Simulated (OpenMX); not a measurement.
# Sn2Pt in OpenMX: the effect of dispersion

The system is Sn2Pt.

```
CELL_PARAMETERS angstrom
0.00000 3.21250 3.21250
3.21250 0.00000 3.21250
3.21250 3.21250 0.00000
ATOMIC_POSITIONS crystal
Pt 0.00000 0.00000 0.00000
Sn 0.75000 0.75000 0.75000
Sn 0.25000 0.25000 0.25000
```

Alike in all runs:

```yaml
Program: OpenMX 3.8.5
Task: single point
Functional: PBE
Potentials_or_basis: OpenMX 2013 PBE set, Pt7.0-s3p2d2f1, Sn7.0-s3p2d2, grid cutoff 500 Ry
k_mesh: 5 × 5 × 5
Occupations: fermi-dirac, width 0.05 eV
Spin: no spin polarisation
```

One run gave: pressure -3.2 GPa. Which dispersion did it use?
A. D3
B. D4
C. none
D. D3(BJ)

C.

```csv
dispersion,pressure (GPa)
none,-3.2
D3,-6.5
D3(BJ),-7.0
D4,-6.9
```

Caveats: the basis of atomic orbitals isn't converged, which shifts pressures, moduli and gaps; pairwise dispersion overbinds metals, which lowers pressure and volume (some runs).

Cost: 4 timed runs behind this (inputs of 3 atoms) needed 4.1 to 4.3 min of wall time each, on one thread of Intel Xeon 6975P-C (Granite Rapids). The hosts were shared with other jobs.
